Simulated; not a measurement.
# Si under changes of volume

One of the cells (20.165 Å³/atom); the others are scaled copies at fixed shape and fractional positions:

```
Si
1.0
     0.00000    2.72185    2.72185
     2.72185    0.00000    2.72185
     2.72185    2.72185    0.00000
Si
2
Direct
  0.50000 0.50000 0.50000
  0.75000 0.75000 0.75000
```

* Program: an electronic-structure code
* Functional: PBE
* Potentials or basis: built-in PAW
* Cutoff: 420 eV (not typed: the program's choice for these potentials)
* k mesh: 8 × 8 × 8
* Occupations: fermi-dirac, width 0.05 eV
* Spin: no spin polarisation

```csv
volume (Å³/atom),energy over the lowest point (meV/atom),pressure (GPa),gap on the mesh (eV)
18.955,35.08,8.0,0.52
19.358,18.07,5.5,0.56
19.761,6.93,3.3,0.59
20.165,1.08,1.3,0.63
20.568,0.00,-0.5,0.66
20.971,3.22,-2.1,0.69
21.375,?,?,?
```

Problem. What does the run at 21.375 Å³/atom give?

Solution. Energy over the lowest point 10.30 meV/atom; pressure -3.5 GPa; gap on the mesh 0.72 eV.

Worked out: A Birch-Murnaghan fit of order 3 (a polynomial in V^(-2/3)) to the other rows has its minimum at 20.46 Å³/atom with B0 = V·E''(V) = 89 GPa and B' = 4.3. It gives 10.33 meV/atom at 21.375 Å³/atom, against the run's 10.30, and -dE/dV = -3.5 GPa, against -3.5. A straight line through the other rows of the gap, of slope 1.68 eV per unit of ln V, extrapolates to 0.72 eV, against the run's 0.72.

Energies are extrapolated to zero smearing.

A mesh can miss the band edges.

Time and hardware: 7 timed runs behind this (PBE single point; inputs of 2 atoms) took 0.84 to 1.2 s of wall time each (median 0.87 s), on one thread of Intel Xeon at 2.3 GHz. Launch command: `dft run input.yaml --threads 1 --pin off --max-ram 3584MiB --backend cpu --events-out ev --progress --plain --runs-dir out`. The hosts were shared with other jobs. The program was a development build.
